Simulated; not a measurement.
**AgSbSeS: normal modes**

This session takes AgSbSeS and sets out to relax the cell and compute the harmonic modes.

Program: an electronic-structure code. Level of theory: DFT r2SCAN, scalar-relativistic, plane waves, PAW. These are calculated values, not measurements.

1 further run of the same task is left out (set aside as unsound or not needed).

## (1) Starting point

It takes space group P4/mmm (No. 123, tetragonal). The conventional cell has a = 3.953 Å, b = 3.953 Å, c = 5.782 Å, α = 90.00°, β = 90.00°, γ = 90.00°. Around Ag (site symmetry 4/mmm) lie 4 Se at 2.80 Å and 2 S at 2.89 Å. Around Sb (site symmetry 4/mmm) lie 4 S at 2.80 Å and 2 Se at 2.89 Å. Around Se (site symmetry 4/mmm) lie 4 Ag at 2.80 Å and 2 Sb at 2.89 Å. S (site symmetry 4/mmm) has 4 Sb at 2.80 Å and 2 Ag at 2.89 Å as nearest neighbours.

As a file:

```cif
data_structure
_symmetry_space_group_name_H-M 'P4/mmm'
_symmetry_Int_Tables_number 123
_cell_length_a 3.9534
_cell_length_b 3.9534
_cell_length_c 5.7819
_cell_angle_alpha 90.000
_cell_angle_beta 90.000
_cell_angle_gamma 90.000
_cell_volume 90.37
loop_
_atom_site_label
_atom_site_type_symbol
_atom_site_symmetry_multiplicity
_atom_site_Wyckoff_symbol
_atom_site_fract_x
_atom_site_fract_y
_atom_site_fract_z
_atom_site_occupancy
Ag1 Ag 1 a 0.00000 0.00000 0.00000 1
Sb1 Sb 1 d 0.50000 0.50000 0.50000 1
Se1 Se 1 c 0.50000 0.50000 0.00000 1
S1 S 1 b 0.00000 0.00000 0.50000 1
```

The structure comes from the Materials Project (structure only).

## (2) Quick check of gap, pressure and forces

input.yaml reads:

```yaml
crystal:
  lattice:
    - [3.953368, 0.0, 0.0]
    - [0.0, 3.953368, 0.0]
    - [0.0, 0.0, 5.781907]
  atoms:
    - { symbol: Ag, position: [0.0, 0.0, 0.0] }
    - { symbol: Sb, position: [0.5, 0.5, 0.5] }
    - { symbol: Se, position: [0.5, 0.5, 0.0] }
    - { symbol: S, position: [0.0, 0.0, 0.5] }
basis:
  ecutwfc: 500
kpoints:
  mp_grid: { grid: [4, 4, 4] }
hamiltonian:
  xc: r2scan
scf:
  occupations: { method: gaussian, width: 0.1 }
output:
  forces: true
  stress: true
  eigenvalues: true
```

Started as:

```
dft run input.yaml --threads 1 --pin off --max-ram 2560MiB --backend cpu --events-out ev --progress --plain --runs-dir out
```

The program printed (excerpt; [...] marks lines left out):

```text
Warning: RAYON_NUM_THREADS=1 ignored (pool sized by the plan → 1); use --threads N
[...]
Pseudopotentials: kind: paw
Pseudopotential: Ag, paw, valence charge 19, recommended cutoff 500 eV (meta_gga), Ag.paw
Pseudopotential: Sb, paw, valence charge 15, recommended cutoff 500 eV (meta_gga), Sb.paw
Pseudopotential: Se, paw, valence charge 16, recommended cutoff 500 eV (meta_gga), Se.paw
Pseudopotential: S, paw, valence charge 6, recommended cutoff 500 eV (meta_gga), S.paw
Functional definition: r2SCAN
[...]
Crystal: 4 atoms, lattice volume = 90.366 Å³
Basis set: ecut = 500 eV, 2309 PW (Γ), exchange–correlation on 120×120×180 points (64 copies of the dense FFT grid, shifted against one another)
Bands: 34, of which v1, the nominal top of the filled ones, is band 28 counted from 1 (27 counted from 0)
Symmetry: 16 space group operations
Space group: P4/mmm (ITA 123), of the structure as read, at distance tolerance 4.5e-5 Å
k-points: 18 of 64
[...]
SCF iter   1: F=—  HF=-20487.555849 eV  |F-HF|=—  |Δ(HF+E_count)|=         —  Δρ=9.96e-3  dr2=1.55e-1  dr2_τ=6.44e-3  ethr=1.77e-3  ⟨swp⟩=7.0  Hψ=2517  notcnv=0  defer=1
[...]
SCF iter   8: F=-20487.540432 eV  HF=-20487.540432 eV  |F-HF|=9.53e-9  |Δ(HF+E_count)|=   3.52e-8  Δρ=5.61e-6  dr2=2.57e-8  dr2_τ=9.86e-10  ethr=1.79e-10  ⟨swp⟩=9.8  Hψ=2596  notcnv=0
[...]
SCF converged after 8 iterations
Free energy (F): -20487.540432 eV
[...]
E sigma→0 (E₀):  -20487.535888 eV
Entropy (-TS):   -0.009086 eV (-2.272 meV/atom)
Fermi energy:    9.892150 eV
[...]
--- Forces (eV/Å), atoms counted from 1 ---
  atom   1  Ag    -0.00000000    -0.00000000     0.00000000
  atom   2  Sb     0.00000000     0.00000000     0.00000000
  atom   3  Se     0.00000000     0.00000000     0.00000000
  atom   4  S     -0.00000000    -0.00000000     0.00000000
[...]
--- Stress (GPa, compression-positive) ---
       -1.483636       0.000000       0.000000
        0.000000      -1.483636       0.000000
        0.000000       0.000000      -1.702704
  P = ⅓ Tr σ = -1.5567 GPa (-15.567 kbar)
--- Band table (eV; the first three rows and the last of 18) ---
[...]
```

It took 10 s on 1 thread of Arm Neoverse V1, shared host; peak memory 0.57 GiB.

The probe gives pressure -1.6 GPa, largest force 0.00 eV/Å, gap on this mesh none (metal). By this gap the next run takes a mesh of 10×10×8.

(Part 1 of 2 ends here.)
